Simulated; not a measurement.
# CdTe: a line through an energy map

One line of a two-coordinate grid on CdTe (Cmc2_1, No. 36; 4 atoms in the cell): amplitude of mode 5 (27 cm⁻¹) is varied, at amplitude of mode 4 (27 cm⁻¹) = −0.233 Å.

Computed with an electronic-structure code (DFT PBEsol, scalar-relativistic, plane waves, PAW, unless a step's input says otherwise).

2 further runs of the same task are left out: 2 set aside as unsound or not needed. Runs told in other sessions of the task aren't counted.

### Step 1. The structure to begin with

The structure is hexagonal, space group P6_3mc (No. 186). The conventional cell has a = 4.583 Å, b = 4.583 Å, c = 7.517 Å, α = 90.00°, β = 90.00°, γ = 120.00°. Around Cd (site symmetry 3m) lie 4 Te at 2.81 Å. Te (site symmetry 3m) is surrounded by 4 Cd at 2.81 Å.

As a file:

```
Cd Te
1.0
     2.29153   -3.96918    0.00000
     2.29153    3.96918    0.00000
     0.00000    0.00000    7.51694
Cd Te
2 2
Direct
  0.83312 0.16688 0.00028
  0.16688 0.83312 0.50028
  0.16638 0.83362 0.87472
  0.83362 0.16638 0.37472
```

It goes back to an entry of the Materials Project, which need not be the stable form.

It is the result of an earlier relaxation at this level (volume 34.19 Å³/atom; gap on the mesh: 0.69 eV).

### Step 2. The scan

The energy is mapped over two normal modes frozen in (zone-centre modes of the cell shown).

First coordinate, amplitude of mode 4 (27 cm⁻¹), largest displacement: 7 values from −0.700 Å. Second coordinate, amplitude of mode 5 (27 cm⁻¹), largest displacement: 7 values from −0.700 Å.

Nothing else is relaxed (the cell and all other modes fixed). Energies count from the relaxed high-symmetry cell. Points are written as (first, second).

The modes come from a phonon run on the reference cell, made beforehand.

The patterns, per unit of each coordinate (Å):

```
atom      x1     y1     z1     x2      y2      z2
 Cd1   1.000  0.000  0.000  0.000   1.000   0.001
 Cd2  -1.000  0.000  0.000  0.000  -1.000   0.001
 Te3   0.892  0.000  0.000  0.000   0.892  -0.001
 Te4  -0.892  0.000  0.000  0.000  -0.892  -0.001
```

### Step 3. Point (−0.233 Å, −0.700 Å)

input.yaml

```yaml
crystal:
  lattice:
    - [2.2915272016, -3.9691815323, 0.0]
    - [2.2915272016, 3.9691815323, 0.0]
    - [0.0, 0.0, 7.5169351064]
  atoms:
    - { symbol: Cd, position: [0.8703978436, 0.0277923242, 0.0001999777] }
    - { symbol: Cd, position: [0.1296021564, 0.9722076758, 0.5001999777] }
    - { symbol: Te, position: [0.1996112889, 0.709600003, 0.874790277] }
    - { symbol: Te, position: [0.8003887111, 0.290399997, 0.374790277] }
basis:
  ecutwfc: 420
kpoints:
  mp_grid: { grid: [9, 9, 4] }
hamiltonian:
  xc: pbesol
  pseudopotentials: { kind: paw, paw: { folder: soft_1 } }
scf:
  occupations: { method: gaussian, width: 0.05 }
output:
  forces: true
  stress: true
  eigenvalues: true
```

Launch:

```
> dft run input.yaml --threads 2 --pin off --max-ram 4096MiB --backend cpu --events-out ev --progress --plain --runs-dir out
```

Standard output (excerpt; [...] marks lines left out):

```text
Warning: <dir> the record states the generating functional pbe (its physics header spells it `PBE`), which answers neither for hamiltonian.xc's functional nor for the pbesol family's — results may be inconsistent (PPs are generated against a specific XC)
[...]
Warning: RAYON_NUM_THREADS=2 ignored (pool sized by the plan → 2); use --threads N
[...]
Pseudopotentials: kind: paw
Pseudopotential: Cd, paw, valence charge 20, recommended cutoff 420 eV (normal), <dir>
Pseudopotential: Te, paw, valence charge 16, recommended cutoff 420 eV (normal), <dir>
Functional definition: PBEsol
[...]
Crystal: 4 atoms, lattice volume = 136.740 Å³
Basis set: ecut = 420 eV, 2707 PW (Γ), exchange–correlation on 64×64×108 points (8 copies of the dense FFT grid, shifted against one another)
Bands: 44, of which v1, the nominal top of the filled ones, is band 36 counted from 1 (35 counted from 0)
Symmetry: 2 space group operations
Space group: P21 (ITA 4), of the structure as read, at distance tolerance 5.2e-5 Å
k-points: 123 of 324 (time reversal used)
[...]
SCF iter   1: F=—  HF=-30172.591331 eV  |F-HF|=—  |Δ(HF+E_count)|=         —  Δρ=2.02e-2  dr2=4.23e-1  ethr=3.10e-3  ⟨swp⟩=8.9  Hψ=23587  notcnv=0  defer=63
[...]
SCF iter   8: F=-30172.486439 eV  HF=-30172.486439 eV  |F-HF|=3.08e-8  |Δ(HF+E_count)|=   9.91e-7  Δρ=3.49e-6  dr2=2.67e-8  ethr=1.39e-10  ⟨swp⟩=12.2  Hψ=25445  notcnv=0
[...]
SCF converged after 8 iterations
Free energy (F): -30172.486439 eV
[...]
E sigma→0 (E₀):  -30172.486439 eV
Fermi energy:    7.619141 eV
[...]
--- Forces (eV/Å), atoms counted from 1 ---
  atom   1  Cd     0.05239372     0.53076833     0.30307589
  atom   2  Cd    -0.05239372    -0.53076833     0.30307589
  atom   3  Te     0.17852353     0.16453041    -0.30305875
  atom   4  Te    -0.17852353    -0.16453041    -0.30305875
[...]
--- Stress (GPa, compression-positive) ---
        0.086683      -0.275497       0.000000
       -0.275497      -1.810827      -0.000000
        0.000000      -0.000000      -2.142565
  P = ⅓ Tr σ = -1.2889 GPa (-12.889 kbar)
--- Band table (eV; the first three rows and the last of 123) ---
[...]
```

It took 38 s on 2 threads of Arm Neoverse V1, shared host; peak memory 0.71 GiB.

That is 0.50 eV from the zero.

### Step 4. The run at (−0.233 Å, −0.467 Å)

input.yaml

```yaml
crystal:
  lattice:
    - [2.2915272016, -3.9691815323, 0.0]
    - [2.2915272016, 3.9691815323, 0.0]
    - [0.0, 0.0, 7.5169351064]
  atoms:
    - { symbol: Cd, position: [0.8410089245, 0.0571812432, 0.0002272687] }
    - { symbol: Cd, position: [0.1589910755, 0.9428187568, 0.5002272687] }
    - { symbol: Te, position: [0.1734058673, 0.7358054246, 0.8747662339] }
    - { symbol: Te, position: [0.8265941327, 0.2641945754, 0.3747662339] }
basis:
  ecutwfc: 420
kpoints:
  mp_grid: { grid: [9, 9, 4] }
hamiltonian:
  xc: pbesol
  pseudopotentials: { kind: paw, paw: { folder: soft_1 } }
scf:
  occupations: { method: gaussian, width: 0.05 }
output:
  forces: true
  stress: true
  eigenvalues: true
```

Launch:

```
> dft run input.yaml --threads 2 --pin off --max-ram 4096MiB --backend cpu --events-out ev --progress --plain --runs-dir out
```

Standard output (excerpt; [...] marks lines left out):

```text
Warning: <dir> the record states the generating functional pbe (its physics header spells it `PBE`), which answers neither for hamiltonian.xc's functional nor for the pbesol family's — results may be inconsistent (PPs are generated against a specific XC)
[...]
Warning: RAYON_NUM_THREADS=2 ignored (pool sized by the plan → 2); use --threads N
[...]
Pseudopotentials: kind: paw
Pseudopotential: Cd, paw, valence charge 20, recommended cutoff 420 eV (normal), <dir>
Pseudopotential: Te, paw, valence charge 16, recommended cutoff 420 eV (normal), <dir>
Functional definition: PBEsol
[...]
Crystal: 4 atoms, lattice volume = 136.740 Å³
Basis set: ecut = 420 eV, 2707 PW (Γ), exchange–correlation on 64×64×108 points (8 copies of the dense FFT grid, shifted against one another)
Bands: 44, of which v1, the nominal top of the filled ones, is band 36 counted from 1 (35 counted from 0)
Symmetry: 2 space group operations
Space group: P21 (ITA 4), of the structure as read, at distance tolerance 5.2e-5 Å
k-points: 123 of 324 (time reversal used)
[...]
SCF iter   1: F=—  HF=-30172.851104 eV  |F-HF|=—  |Δ(HF+E_count)|=         —  Δρ=2.00e-2  dr2=4.01e-1  ethr=3.10e-3  ⟨swp⟩=9.0  Hψ=23661  notcnv=0  defer=45
[...]
SCF iter   8: F=-30172.760161 eV  HF=-30172.760161 eV  |F-HF|=3.56e-8  |Δ(HF+E_count)|=   1.28e-6  Δρ=3.46e-6  dr2=2.29e-8  ethr=1.39e-10  ⟨swp⟩=12.5  Hψ=25459  notcnv=0
[...]
SCF converged after 8 iterations
Free energy (F): -30172.760161 eV
[...]
E sigma→0 (E₀):  -30172.760161 eV
Fermi energy:    7.605371 eV
[...]
--- Forces (eV/Å), atoms counted from 1 ---
  atom   1  Cd     0.06845690     0.30213943     0.29351447
  atom   2  Cd    -0.06845690    -0.30213943     0.29351447
  atom   3  Te     0.15126283     0.18162218    -0.29350115
  atom   4  Te    -0.15126283    -0.18162218    -0.29350115
[...]
--- Stress (GPa, compression-positive) ---
        0.253885      -0.069424       0.000000
       -0.069424      -1.059225      -0.000000
        0.000000      -0.000000      -1.984052
  P = ⅓ Tr σ = -0.9298 GPa (-9.298 kbar)
--- Band table (eV; the first three rows and the last of 123) ---
[...]
```

It took 39 s on 2 threads of Arm Neoverse V1, shared host; peak memory 0.71 GiB.

Energy on the map's scale: 0.22 eV.

### Step 5. Grid point (−0.233 Å, −0.233 Å)

input.yaml

```yaml
crystal:
  lattice:
    - [2.2915272016, -3.9691815323, 0.0]
    - [2.2915272016, 3.9691815323, 0.0]
    - [0.0, 0.0, 7.5169351064]
  atoms:
    - { symbol: Cd, position: [0.8116074084, 0.0865827594, 0.0002545715] }
    - { symbol: Cd, position: [0.1883925916, 0.9134172406, 0.5002545715] }
    - { symbol: Te, position: [0.1471892132, 0.7620220787, 0.8747421806] }
    - { symbol: Te, position: [0.8528107868, 0.2379779213, 0.3747421806] }
basis:
  ecutwfc: 420
kpoints:
  mp_grid: { grid: [9, 9, 4] }
hamiltonian:
  xc: pbesol
  pseudopotentials: { kind: paw, paw: { folder: soft_1 } }
scf:
  occupations: { method: gaussian, width: 0.05 }
output:
  forces: true
  stress: true
  eigenvalues: true
```

Launch:

```
> dft run input.yaml --threads 2 --pin off --max-ram 4096MiB --backend cpu --events-out ev --progress --plain --runs-dir out
```

Standard output (excerpt; [...] marks lines left out):

```text
Warning: <dir> the record states the generating functional pbe (its physics header spells it `PBE`), which answers neither for hamiltonian.xc's functional nor for the pbesol family's — results may be inconsistent (PPs are generated against a specific XC)
[...]
Warning: RAYON_NUM_THREADS=2 ignored (pool sized by the plan → 2); use --threads N
[...]
Pseudopotentials: kind: paw
Pseudopotential: Cd, paw, valence charge 20, recommended cutoff 420 eV (normal), <dir>
Pseudopotential: Te, paw, valence charge 16, recommended cutoff 420 eV (normal), <dir>
Functional definition: PBEsol
[...]
Crystal: 4 atoms, lattice volume = 136.740 Å³
Basis set: ecut = 420 eV, 2707 PW (Γ), exchange–correlation on 64×64×108 points (8 copies of the dense FFT grid, shifted against one another)
Bands: 44, of which v1, the nominal top of the filled ones, is band 36 counted from 1 (35 counted from 0)
Symmetry: 2 space group operations
Space group: P21 (ITA 4), of the structure as read, at distance tolerance 5.2e-5 Å
k-points: 123 of 324 (time reversal used)
[...]
SCF iter   1: F=—  HF=-30172.992332 eV  |F-HF|=—  |Δ(HF+E_count)|=         —  Δρ=1.99e-2  dr2=3.88e-1  ethr=3.10e-3  ⟨swp⟩=9.2  Hψ=23859  notcnv=0  defer=38
[...]
SCF iter   8: F=-30172.910460 eV  HF=-30172.910460 eV  |F-HF|=4.45e-8  |Δ(HF+E_count)|=   1.52e-6  Δρ=3.36e-6  dr2=2.17e-8  ethr=1.39e-10  ⟨swp⟩=12.5  Hψ=25783  notcnv=0
[...]
SCF converged after 8 iterations
Free energy (F): -30172.910460 eV
[...]
E sigma→0 (E₀):  -30172.910460 eV
Fermi energy:    7.591756 eV
[...]
--- Forces (eV/Å), atoms counted from 1 ---
  atom   1  Cd     0.07191425     0.10458580     0.17093504
  atom   2  Cd    -0.07191425    -0.10458580     0.17093504
  atom   3  Te     0.11252740     0.09194079    -0.17092991
  atom   4  Te    -0.11252740    -0.09194079    -0.17092991
[...]
--- Stress (GPa, compression-positive) ---
        0.124074       0.131118       0.000000
        0.131118      -0.381629      -0.000000
        0.000000      -0.000000      -1.148127
  P = ⅓ Tr σ = -0.4686 GPa (-4.686 kbar)
--- Band table (eV; the first three rows and the last of 123) ---
[...]
```

Run time: 38 s. Hardware: 2 threads of Arm Neoverse V1, shared host; peak memory 0.7 GiB.

That is 0.07 eV from the zero.

### Step 6. Point (−0.233 Å, 0.000 Å)

input.yaml

```yaml
crystal:
  lattice:
    - [2.2915272016, -3.9691815323, 0.0]
    - [2.2915272016, 3.9691815323, 0.0]
    - [0.0, 0.0, 7.5169351064]
  atoms:
    - { symbol: Cd, position: [0.7822184893, 0.1159716785, 0.0002818625] }
    - { symbol: Cd, position: [0.2177815107, 0.8840283215, 0.5002818625] }
    - { symbol: Te, position: [0.1209837916, 0.7882275004, 0.8747181375] }
    - { symbol: Te, position: [0.8790162084, 0.2117724996, 0.3747181375] }
basis:
  ecutwfc: 420
kpoints:
  mp_grid: { grid: [9, 9, 4] }
hamiltonian:
  xc: pbesol
  pseudopotentials: { kind: paw, paw: { folder: soft_1 } }
scf:
  occupations: { method: gaussian, width: 0.05 }
output:
  forces: true
  stress: true
  eigenvalues: true
```

Launch:

```
> dft run input.yaml --threads 2 --pin off --max-ram 4096MiB --backend cpu --events-out ev --progress --plain --runs-dir out
```

Standard output (excerpt; [...] marks lines left out):

```text
[...]
SCF converged after 8 iterations
Free energy (F): -30172.948457 eV
[...]
E sigma→0 (E₀):  -30172.948457 eV
Fermi energy:    7.612865 eV
[...]
--- Forces (eV/Å), atoms counted from 1 ---
  atom   1  Cd     0.08816905    -0.01265462     0.09333724
  atom   2  Cd    -0.08816905     0.01265462     0.09333724
  atom   3  Te     0.08593290     0.00249781    -0.09333531
  atom   4  Te    -0.08593290    -0.00249781    -0.09333531
[...]
--- Stress (GPa, compression-positive) ---
       -0.141548       0.280290       0.000000
        0.280290       0.011182      -0.000000
        0.000000      -0.000000      -0.644358
  P = ⅓ Tr σ = -0.2582 GPa (-2.582 kbar)
--- Band table (eV; the first three rows and the last of 123) ---
[...]
```

It took 38 s on 2 threads of Arm Neoverse V1, shared host; peak memory 0.71 GiB.

That is 0.035 eV from the zero.

### Step 7. The run at (−0.233 Å, 0.233 Å)

input.yaml

```yaml
crystal:
  lattice:
    - [2.2915272016, -3.9691815323, 0.0]
    - [2.2915272016, 3.9691815323, 0.0]
    - [0.0, 0.0, 7.5169351064]
  atoms:
    - { symbol: Cd, position: [0.7528295702, 0.1453605976, 0.0003091535] }
    - { symbol: Cd, position: [0.2471704298, 0.8546394024, 0.5003091535] }
    - { symbol: Te, position: [0.0947783699, 0.814432922, 0.8746940944] }
    - { symbol: Te, position: [0.9052216301, 0.185567078, 0.3746940944] }
basis:
  ecutwfc: 420
kpoints:
  mp_grid: { grid: [9, 9, 4] }
hamiltonian:
  xc: pbesol
  pseudopotentials: { kind: paw, paw: { folder: soft_1 } }
scf:
  occupations: { method: gaussian, width: 0.05 }
output:
  forces: true
  stress: true
  eigenvalues: true
```

Launch:

```
> dft run input.yaml --threads 2 --pin off --max-ram 4096MiB --backend cpu --events-out ev --progress --plain --runs-dir out
```

Standard output (excerpt; [...] marks lines left out):

```text
[...]
SCF converged after 8 iterations
Free energy (F): -30172.904177 eV
[...]
E sigma→0 (E₀):  -30172.904177 eV
Fermi energy:    7.614641 eV
[...]
--- Forces (eV/Å), atoms counted from 1 ---
  atom   1  Cd     0.13161082    -0.09860213     0.16187580
  atom   2  Cd    -0.13161082     0.09860213     0.16187580
  atom   3  Te     0.07916018    -0.09987348    -0.16186986
  atom   4  Te    -0.07916018     0.09987348    -0.16186986
[...]
--- Stress (GPa, compression-positive) ---
       -0.427406       0.404021       0.000000
        0.404021       0.123616      -0.000000
        0.000000      -0.000000      -1.132819
  P = ⅓ Tr σ = -0.4789 GPa (-4.789 kbar)
--- Band table (eV; the first three rows and the last of 123) ---
[...]
```

It took 38 s on 2 threads of Arm Neoverse V1, shared host; peak memory 0.7 GiB.

Energy on the map's scale: 0.08 eV.

### Step 8. Point (−0.233 Å, 0.467 Å)

input.yaml

```yaml
crystal:
  lattice:
    - [2.2915272016, -3.9691815323, 0.0]
    - [2.2915272016, 3.9691815323, 0.0]
    - [0.0, 0.0, 7.5169351064]
  atoms:
    - { symbol: Cd, position: [0.723428054, 0.1747621137, 0.0003364563] }
    - { symbol: Cd, position: [0.276571946, 0.8252378863, 0.5003364563] }
    - { symbol: Te, position: [0.0685617158, 0.8406495761, 0.8746700411] }
    - { symbol: Te, position: [0.9314382842, 0.1593504239, 0.3746700411] }
basis:
  ecutwfc: 420
kpoints:
  mp_grid: { grid: [9, 9, 4] }
hamiltonian:
  xc: pbesol
  pseudopotentials: { kind: paw, paw: { folder: soft_1 } }
scf:
  occupations: { method: gaussian, width: 0.05 }
output:
  forces: true
  stress: true
  eigenvalues: true
```

Launch:

```
> dft run input.yaml --threads 2 --pin off --max-ram 4096MiB --backend cpu --events-out ev --progress --plain --runs-dir out
```

Standard output (excerpt; [...] marks lines left out):

```text
Warning: <dir> the record states the generating functional pbe (its physics header spells it `PBE`), which answers neither for hamiltonian.xc's functional nor for the pbesol family's — results may be inconsistent (PPs are generated against a specific XC)
[...]
Warning: RAYON_NUM_THREADS=2 ignored (pool sized by the plan → 2); use --threads N
[...]
Pseudopotentials: kind: paw
Pseudopotential: Cd, paw, valence charge 20, recommended cutoff 420 eV (normal), <dir>
Pseudopotential: Te, paw, valence charge 16, recommended cutoff 420 eV (normal), <dir>
Functional definition: PBEsol
[...]
Crystal: 4 atoms, lattice volume = 136.740 Å³
Basis set: ecut = 420 eV, 2707 PW (Γ), exchange–correlation on 64×64×108 points (8 copies of the dense FFT grid, shifted against one another)
Bands: 44, of which v1, the nominal top of the filled ones, is band 36 counted from 1 (35 counted from 0)
Symmetry: 2 space group operations
Space group: P21 (ITA 4), of the structure as read, at distance tolerance 5.2e-5 Å
k-points: 123 of 324 (time reversal used)
[...]
SCF iter   1: F=—  HF=-30172.851661 eV  |F-HF|=—  |Δ(HF+E_count)|=         —  Δρ=2.00e-2  dr2=4.01e-1  ethr=3.10e-3  ⟨swp⟩=9.0  Hψ=23639  notcnv=0  defer=40
[...]
SCF iter   8: F=-30172.760733 eV  HF=-30172.760733 eV  |F-HF|=3.49e-8  |Δ(HF+E_count)|=   1.27e-6  Δρ=3.41e-6  dr2=2.21e-8  ethr=1.39e-10  ⟨swp⟩=12.4  Hψ=25582  notcnv=0
[...]
SCF converged after 8 iterations
Free energy (F): -30172.760733 eV
[...]
E sigma→0 (E₀):  -30172.760733 eV
Fermi energy:    7.614218 eV
[...]
--- Forces (eV/Å), atoms counted from 1 ---
  atom   1  Cd     0.18749774    -0.21044274     0.29884874
  atom   2  Cd    -0.18749774     0.21044274     0.29884874
  atom   3  Te     0.06866469    -0.25805078    -0.29883510
  atom   4  Te    -0.06866469     0.25805078    -0.29883510
[...]
--- Stress (GPa, compression-positive) ---
       -0.654212       0.528899       0.000000
        0.528899      -0.178510      -0.000000
        0.000000      -0.000000      -2.005934
  P = ⅓ Tr σ = -0.9462 GPa (-9.462 kbar)
--- Band table (eV; the first three rows and the last of 123) ---
[...]
```

It took 38 s on 2 threads of Arm Neoverse V1, shared host; peak memory 0.7 GiB.

That is 0.22 eV from the zero.

### Step 9. Grid point (−0.233 Å, 0.700 Å)

input.yaml

```yaml
crystal:
  lattice:
    - [2.2915272016, -3.9691815323, 0.0]
    - [2.2915272016, 3.9691815323, 0.0]
    - [0.0, 0.0, 7.5169351064]
  atoms:
    - { symbol: Cd, position: [0.694039135, 0.2041510328, 0.0003637473] }
    - { symbol: Cd, position: [0.305960865, 0.7958489672, 0.5003637473] }
    - { symbol: Te, position: [0.0423562942, 0.8668549977, 0.874645998] }
    - { symbol: Te, position: [0.9576437058, 0.1331450023, 0.374645998] }
basis:
  ecutwfc: 420
kpoints:
  mp_grid: { grid: [9, 9, 4] }
hamiltonian:
  xc: pbesol
  pseudopotentials: { kind: paw, paw: { folder: soft_1 } }
scf:
  occupations: { method: gaussian, width: 0.05 }
output:
  forces: true
  stress: true
  eigenvalues: true
```

Launch:

```
> dft run input.yaml --threads 2 --pin off --max-ram 4096MiB --backend cpu --events-out ev --progress --plain --runs-dir out
```

Standard output (excerpt; [...] marks lines left out):

```text
[...]
SCF converged after 8 iterations
Free energy (F): -30172.490845 eV
[...]
E sigma→0 (E₀):  -30172.490845 eV
Fermi energy:    7.723455 eV
[...]
--- Forces (eV/Å), atoms counted from 1 ---
  atom   1  Cd     0.23031478    -0.32940193     0.35661838
  atom   2  Cd    -0.23031478     0.32940193     0.35661838
  atom   3  Te     0.01789822    -0.42314417    -0.35660226
  atom   4  Te    -0.01789822     0.42314417    -0.35660226
[...]
--- Stress (GPa, compression-positive) ---
       -0.742284       0.605302       0.000000
        0.605302      -0.959868      -0.000000
        0.000000      -0.000000      -2.128772
  P = ⅓ Tr σ = -1.2770 GPa (-12.770 kbar)
--- Band table (eV; the first three rows and the last of 123) ---
[...]
```

Wall time 37 s (2 threads of Arm Neoverse V1, shared host); peak memory 0.69 GiB.

That is 0.49 eV from the zero.

### Step 10. Results

```
amplitude of mode 5 (27 cm⁻¹), largest displacement (Å)  step  energy (eV)  slope (eV per Å)  pressure (GPa)  band gap on the k-mesh (eV)  largest force on an atom (eV/Å)
                                                 −0.700     3         0.50             −1.36           −1.29                         0.42                             0.61
                                                 −0.467     4         0.22             −0.93           −0.93                         0.54                             0.43
                                                 −0.233     5         0.07             −0.37           −0.47                         0.66                             0.22
                                                  0.000     6        0.035              0.02           −0.26                         0.64                             0.13
                                                  0.233     7         0.08              0.37           −0.48                         0.59                             0.23
                                                  0.467     8         0.22              0.88           −0.95                         0.54                             0.41
                                                  0.700     9         0.49              1.41           −1.28                         0.41                             0.55
```

Energies count from the relaxed high-symmetry cell. Slopes come from the forces (and the stress, where the cell changes), not from differences of energies.

Of the points computed the energy is lowest at 0.000 Å, 0.035 eV from the zero. A fit to energies and slopes at the lowest point and its two neighbours puts the minimum at −0.0140 Å, with a curvature of about 1.4 eV per Å². The highest point computed, at −0.700 Å, lies 0.46 eV above the lowest. This is one cut through a surface in two coordinates; the map's lowest point lies off it. These runs have no spin-orbit coupling; with Te it would split and shift bands.

The gaps are Kohn-Sham values of a semilocal functional, not quasiparticle or optical gaps. Such gaps usually fall short of the measured ones; spin-orbit coupling, left out here, narrows gaps with Te, so the two errors partly cancel.
